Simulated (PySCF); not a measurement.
# BLYP/6-31G(d) (spherical functions) run of CH3F3Si (methyltrifluorosilane)

What is the energy change on altering one bond length of CH3F3Si (methyltrifluorosilane) at BLYP/6-31G* (spherical functions)? Input form: a Python script.

Program for the calculation: PySCF 2.14.0.

1 further run of the same task is left out (set aside as unsound or not needed).

### 1 The molecule

CH3F3Si: 8 atoms, total charge 0, spin state singlet. As SMILES, `C[Si](F)(F)F`. The shape is that of a PBE0-D4/def2-TZVP optimisation.

Bond lengths: C1–Si2 1.828 Å, Si2–F3 1.579 Å, Si2–F4 1.579 Å, Si2–F5 1.579 Å, C1–H6 1.092 Å, C1–H7 1.092 Å, C1–H8 1.092 Å. Some angles: C1–Si2–F3 111.8°, C1–Si2–F4 111.8°, C1–Si2–F5 111.8°, F3–Si2–F4 107.1°, F3–Si2–F5 107.1°, F4–Si2–F5 107.1°, Si2–C1–H6 110.5°, Si2–C1–H7 110.5°, Si2–C1–H8 110.5°, H6–C1–H7 108.4°.

### 2 A single-point energy at BLYP/6-31G(d) (spherical functions)

Contents of mol.xyz:

```xyz
8
CH3F3Si
C     -0.805300    -0.182700     0.524000
Si     0.702800     0.141500    -0.456400
F      1.973400    -0.547200     0.179200
F      0.569400    -0.403000    -1.932400
F      1.014000     1.686000    -0.557800
H     -1.002200    -1.255200     0.579500
H     -0.690300     0.199900     1.540100
H     -1.669800     0.303700     0.067900
```

Contents of run.py:

```python
from pyscf import gto, dft

mol = gto.Mole()
mol.atom = 'mol.xyz'
mol.verbose = 4
mol.max_memory = 1860
mol.basis = '6-31g*'
mol.charge = 0
mol.build()

calc0 = dft.RKS(mol, xc='blyp')
calc0.conv_tol = 1e-10
calc0.grids.level = 5
calc0.kernel()
if not calc0.converged:
    calc0 = calc0.newton().run(calc0.mo_coeff, calc0.mo_occ)

e_tot = calc0.e_tot
print('E = %.10f Eh' % e_tot)
```

Started as:

```bash
$ OMP_NUM_THREADS=1 python run.py
```

What it wrote:

```text
PySCF version 2.14.0

[INPUT] num. atoms = 8
[INPUT] num. electrons = 50
[INPUT] charge = 0
[INPUT] spin (= nelec alpha-beta = 2S) = 0
[INPUT] symmetry False subgroup None
[INPUT] Mole.unit = angstrom
[INPUT] Symbol           X                Y                Z      unit          X                Y                Z       unit  Magmom
[INPUT]  1 C     -0.805300000000  -0.182700000000   0.524000000000 AA   -1.521796448112  -0.345252962958   0.990216489272 Bohr   0.0
[INPUT]  2 Si     0.702800000000   0.141500000000  -0.456400000000 AA    1.328099520344   0.267396246626  -0.862471003251 Bohr   0.0
[INPUT]  3 F      1.973400000000  -0.547200000000   0.179200000000 AA    3.729185534217  -1.034058135362   0.338638921522 Bohr   0.0
[INPUT]  4 F      0.569400000000  -0.403000000000  -1.932400000000 AA    1.076010055327  -0.761559628200  -3.651706763110 Bohr   0.0
[INPUT]  5 F      1.014000000000   1.686000000000  -0.557800000000 AA    1.916182290309   3.186078246017  -1.054089232282 Bohr   0.0
[INPUT]  6 H     -1.002200000000  -1.255200000000   0.579500000000 AA   -1.893883522039  -2.371984231554   1.095096289185 Bohr   0.0
[INPUT]  7 H     -0.690300000000   0.199900000000   1.540100000000 AA   -1.304477943787   0.377756252301   2.910367204443 Bohr   0.0
[INPUT]  8 H     -1.669800000000   0.303700000000   0.067900000000 AA   -3.155464682799   0.573909824030   0.128312403858 Bohr   0.0

nuclear repulsion = 263.834403655434
number of shells = 38
number of NR pGTOs = 171
number of NR cGTOs = 80
basis = 6-31g*
ecp = {}

******** <class 'pyscf.dft.rks.RKS'> ********
method = RKS
initial guess = minao
damping factor = 0
level_shift factor = 0
DIIS = <class 'pyscf.scf.diis.CDIIS'>
diis_start_cycle = 1
diis_space = 8
diis_damp = 0
SCF conv_tol = 1e-10
SCF conv_tol_grad = None
SCF max_cycles = 50
direct_scf = True
direct_scf_tol = 1e-13
XC library pyscf.dft.libxc version 7.0.0
    S. Lehtola, C. Steigemann, M. J.T. Oliveira, and M. A.L. Marques.,  SoftwareX 7, 1–5 (2018)
XC functionals = blyp
    A. D. Becke.,  Phys. Rev. A 38, 3098 (1988)
    C. Lee, W. Yang, and R. G. Parr.,  Phys. Rev. B 37, 785 (1988)
    B. Miehlich, A. Savin, H. Stoll, and H. Preuss.,  Chem. Phys. Lett. 157, 200 (1989)
radial grids:
    Treutler-Ahlrichs [JCP 102, 346 (1995); DOI:10.1063/1.469408] (M4) radial grids

becke partition: Becke, JCP 88, 2547 (1988); DOI:10.1063/1.454033
pruning grids: <function nwchem_prune>
grids dens level: 5
symmetrized grids: False
atomic radii adjust function: <function treutler_atomic_radii_adjust>
small_rho_cutoff = 0
Set gradient conv threshold to 1e-05
Initial guess from minao.
tot grids = 288784
init E= -629.392869490313
  HOMO = -0.388793059528823  LUMO = -0.014819521027809  gap/eV = 10.17634
cycle= 1 E= -628.84850186094  delta_E= 0.544  |g|= 1.08  |ddm|= 2.61
  HOMO = -0.19795959030163  LUMO = 0.0579625843147449  gap/eV = 6.96400
cycle= 2 E= -628.423042583805  delta_E= 0.425  |g|= 1.95  |ddm|= 1.98
  HOMO = -0.294140905494796  LUMO = 0.0336124794406771  gap/eV = 8.91862
cycle= 3 E= -629.044837685733  delta_E= -0.622  |g|= 0.149  |ddm|= 1.31
  HOMO = -0.312865866664997  LUMO = 0.0274028291745489  gap/eV = 9.25918
cycle= 4 E= -629.049860309189  delta_E= -0.00502  |g|= 0.0464  |ddm|= 0.16
  HOMO = -0.309167284860342  LUMO = 0.0284016681571728  gap/eV = 9.18572
cycle= 5 E= -629.050381906263  delta_E= -0.000522  |g|= 0.00429  |ddm|= 0.0372
  HOMO = -0.308614204250336  LUMO = 0.0287603485424728  gap/eV = 9.18043
cycle= 6 E= -629.050385932334  delta_E= -4.03e-06  |g|= 0.000914  |ddm|= 0.00465
  HOMO = -0.308654795227532  LUMO = 0.0287174851073031  gap/eV = 9.18037
cycle= 7 E= -629.050386096514  delta_E= -1.64e-07  |g|= 0.000103  |ddm|= 0.000943
  HOMO = -0.308658145756951  LUMO = 0.0287151985218195  gap/eV = 9.18040
cycle= 8 E= -629.050386098966  delta_E= -2.45e-09  |g|= 2.23e-05  |ddm|= 0.000106
  HOMO = -0.308659160371766  LUMO = 0.028714884293803  gap/eV = 9.18042
cycle= 9 E= -629.050386099025  delta_E= -5.96e-11  |g|= 1.37e-05  |ddm|= 2.08e-05
  HOMO = -0.30865951312397  LUMO = 0.028714747996498  gap/eV = 9.18042
cycle= 10 E= -629.050386099055  delta_E= -2.98e-11  |g|= 1.24e-06  |ddm|= 9.04e-06
  HOMO = -0.308659456674811  LUMO = 0.0287147421090062  gap/eV = 9.18042
Extra cycle  E= -629.050386099053  delta_E= 2.05e-12  |g|= 1.87e-06  |ddm|= 2.13e-06
converged SCF energy = -629.050386099053
E = -629.0503860991 Eh
```

Run time: 18 s. Hardware: 1 thread of Intel Xeon Platinum 8259CL at 2.50GHz (Skylake/Cascade Lake), shared host; peak memory 0.41 GiB.

### 3 The distorted shape, same level

Contents of calc.py:

```python
from pyscf import gto, dft

system = gto.Mole()
system.atom = [
    ('C', (-1.821778, 0.368259, 0.015521)),
    ('Si', (-0.313678, 0.692459, -0.964879)),
    ('F', (1.973400, -0.547200, 0.179200)),
    ('F', (-0.447078, 0.147959, -2.440879)),
    ('F', (-0.002478, 2.236959, -1.066279)),
    ('H', (-2.018678, -0.704241, 0.071021)),
    ('H', (-1.706778, 0.750859, 1.031621)),
    ('H', (-2.686278, 0.854659, -0.440579)),
]
system.basis = '6-31g*'
system.spin = 0
system.verbose = 4
system.max_memory = 1860
system.charge = 0
system.build()

myscf = dft.RKS(system, xc='blyp')
myscf.conv_tol = 1e-10
myscf.grids.level = 5
myscf.kernel()
if not myscf.converged:
    myscf = myscf.newton().run(myscf.mo_coeff, myscf.mo_occ)

e_tot = myscf.e_tot
print(f'total energy: {e_tot:.8f} hartree')
```

Started as:

```bash
$ OMP_NUM_THREADS=1 python calc.py
```

What it wrote:

```text
PySCF version 2.14.0

[INPUT] num. atoms = 8
[INPUT] num. electrons = 50
[INPUT] charge = 0
[INPUT] spin (= nelec alpha-beta = 2S) = 0
[INPUT] symmetry False subgroup None
[INPUT] Mole.unit = angstrom
[INPUT] Symbol           X                Y                Z      unit          X                Y                Z       unit  Magmom
[INPUT]  1 C     -1.821778000000   0.368259000000   0.015521000000 AA   -3.442661479758   0.695908652906   0.029330439179 Bohr   0.0
[INPUT]  2 Si    -0.313678000000   0.692459000000  -0.964879000000 AA   -0.592765511301   1.308557862490  -1.823357053344 Bohr   0.0
[INPUT]  3 F      1.973400000000  -0.547200000000   0.179200000000 AA    3.729185534217  -1.034058135362   0.338638921522 Bohr   0.0
[INPUT]  4 F     -0.447078000000   0.147959000000  -2.440879000000 AA   -0.844854976318   0.279601987665  -4.612592813202 Bohr   0.0
[INPUT]  5 F     -0.002478000000   2.236959000000  -1.066279000000 AA   -0.004682741337   4.227239861881  -2.014975282375 Bohr   0.0
[INPUT]  6 H     -2.018678000000  -0.704241000000   0.071021000000 AA   -3.814748553685  -1.330822615690   0.134210239093 Bohr   0.0
[INPUT]  7 H     -1.706778000000   0.750859000000   1.031621000000 AA   -3.225342975433   1.418917868165   1.949481154350 Bohr   0.0
[INPUT]  8 H     -2.686278000000   0.854659000000  -0.440579000000 AA   -5.076329714444   1.615071439895  -0.832573646235 Bohr   0.0

nuclear repulsion = 231.088403515504
number of shells = 38
number of NR pGTOs = 171
number of NR cGTOs = 80
basis = 6-31g*
ecp = {}

******** <class 'pyscf.dft.rks.RKS'> ********
method = RKS
initial guess = minao
damping factor = 0
level_shift factor = 0
DIIS = <class 'pyscf.scf.diis.CDIIS'>
diis_start_cycle = 1
diis_space = 8
diis_damp = 0
SCF conv_tol = 1e-10
SCF conv_tol_grad = None
SCF max_cycles = 50
direct_scf = True
direct_scf_tol = 1e-13
XC library pyscf.dft.libxc version 7.0.0
    S. Lehtola, C. Steigemann, M. J.T. Oliveira, and M. A.L. Marques.,  SoftwareX 7, 1–5 (2018)
XC functionals = blyp
    A. D. Becke.,  Phys. Rev. A 38, 3098 (1988)
    C. Lee, W. Yang, and R. G. Parr.,  Phys. Rev. B 37, 785 (1988)
    B. Miehlich, A. Savin, H. Stoll, and H. Preuss.,  Chem. Phys. Lett. 157, 200 (1989)
radial grids:
    Treutler-Ahlrichs [JCP 102, 346 (1995); DOI:10.1063/1.469408] (M4) radial grids

becke partition: Becke, JCP 88, 2547 (1988); DOI:10.1063/1.454033
pruning grids: <function nwchem_prune>
grids dens level: 5
symmetrized grids: False
atomic radii adjust function: <function treutler_atomic_radii_adjust>
small_rho_cutoff = 0
Set gradient conv threshold to 1e-05
Initial guess from minao.
tot grids = 288784
init E= -629.019641880527
  HOMO = -0.398642799634016  LUMO = -0.156047867662511  gap/eV = 6.60134
cycle= 1 E= -628.489182554121  delta_E= 0.53  |g|= 1.31  |ddm|= 2.48
  HOMO = -0.0287557535819079  LUMO = 0.0146911922765334  gap/eV = 1.18225
cycle= 2 E= -616.479138598044  delta_E=   12  |g|= 3.51  |ddm|= 6.45
  HOMO = -0.198906015195827  LUMO = -0.0834961648169656  gap/eV = 3.14046
cycle= 3 E= -628.136960488487  delta_E= -11.7  |g|= 1.86  |ddm|= 6.34
  HOMO = -0.275269849159543  LUMO = -0.11105979039755  gap/eV = 4.46838
cycle= 4 E= -628.60996992704  delta_E= -0.473  |g|= 0.987  |ddm|= 0.727
  HOMO = -0.228393777007557  LUMO = -0.177864689516624  gap/eV = 1.37497
cycle= 5 E= -628.810867059659  delta_E= -0.201  |g|= 0.507  |ddm|= 1.36
  HOMO = -0.159197607072024  LUMO = -0.139964727812495  gap/eV = 0.52335
cycle= 6 E= -628.707315852257  delta_E= 0.104  |g|= 0.771  |ddm|= 0.782
  HOMO = -0.16448318315714  LUMO = -0.140995012223821  gap/eV = 0.63915
cycle= 7 E= -628.793146015645  delta_E= -0.0858  |g|= 0.55  |ddm|= 0.266
  HOMO = -0.173690034886144  LUMO = -0.148940358443951  gap/eV = 0.67347
cycle= 8 E= -628.80589472421  delta_E= -0.0127  |g|=  0.5  |ddm|= 0.112
  HOMO = -0.178230065651072  LUMO = -0.146878830174189  gap/eV = 0.85311
cycle= 9 E= -628.847694492695  delta_E= -0.0418  |g|= 0.309  |ddm|= 0.241
  HOMO = -0.194107088365204  LUMO = -0.148755788532769  gap/eV = 1.23407
cycle= 10 E= -628.87346508503  delta_E= -0.0258  |g|= 0.0125  |ddm|= 0.339
  HOMO = -0.194152029122204  LUMO = -0.148210080541602  gap/eV = 1.25014
cycle= 11 E= -628.873525786917  delta_E= -6.07e-05  |g|= 0.00309  |ddm|= 0.0426
  HOMO = -0.194445613927897  LUMO = -0.148563813132839  gap/eV = 1.24851
cycle= 12 E= -628.873528800591  delta_E= -3.01e-06  |g|= 0.00158  |ddm|= 0.0062
  HOMO = -0.194430554055292  LUMO = -0.148519020792818  gap/eV = 1.24932
cycle= 13 E= -628.873529084599  delta_E= -2.84e-07  |g|= 0.000914  |ddm|= 0.00159
  HOMO = -0.194384286963046  LUMO = -0.148508031676032  gap/eV = 1.24836
cycle= 14 E= -628.873529274103  delta_E= -1.9e-07  |g|= 0.000116  |ddm|= 0.000896
  HOMO = -0.194381707898002  LUMO = -0.148514659867085  gap/eV = 1.24811
cycle= 15 E= -628.873529275806  delta_E= -1.7e-09  |g|= 8.12e-05  |ddm|= 0.000192
  HOMO = -0.194386159494882  LUMO = -0.148515532205074  gap/eV = 1.24820
cycle= 16 E= -628.873529277484  delta_E= -1.68e-09  |g|= 1.93e-05  |ddm|= 8.96e-05
  HOMO = -0.194385413257908  LUMO = -0.148514182757499  gap/eV = 1.24822
cycle= 17 E= -628.873529277556  delta_E= -7.21e-11  |g|= 3.99e-06  |ddm|= 2.09e-05
  HOMO = -0.194383551622078  LUMO = -0.148514088132171  gap/eV = 1.24817
Extra cycle  E= -628.873529277359  delta_E= 1.97e-10  |g|= 2.78e-05  |ddm|= 3.32e-05
converged SCF energy = -628.873529277359
total energy: -628.87352928 hartree
```

Run time: 26 s. Hardware: 1 thread of Intel Xeon Platinum 8259CL at 2.50GHz (Skylake/Cascade Lake), shared host; peak memory 0.41 GiB.

### 4 Outcome

At BLYP/6-31G* (spherical functions):

| quantity | value |
| --- | --- |
| first shape: total energy | -629.05039 Eh |
| first shape: dipole moment | 2.20 D |
| first shape: HOMO energy | -8.40 eV |
| first shape: LUMO energy | 0.78 eV |
| first shape: HOMO–LUMO gap | 9.18 eV |
| distorted shape: total energy | -628.87353 Eh |
| distorted shape: dipole moment | 5.69 D |
| distorted shape: HOMO energy | -5.29 eV |
| distorted shape: LUMO energy | -4.04 eV |
| distorted shape: HOMO–LUMO gap | 1.25 eV |
| energy change with the Si2–F3 bond stretched from 1.579 to 2.842 Å | 4.813 eV |

In words: One bond (distorted shape) is far stretched, which a spin-restricted single reference describes badly; a broken-symmetry solution may lie lower. With the Si2–F3 bond stretched from 1.579 to 2.842 Å the energy rises by 4.81 eV (464 kJ/mol). The first shape isn't relaxed at this level, so the change isn't measured from a minimum. A restricted reference can't describe the breaking bond well at this length.
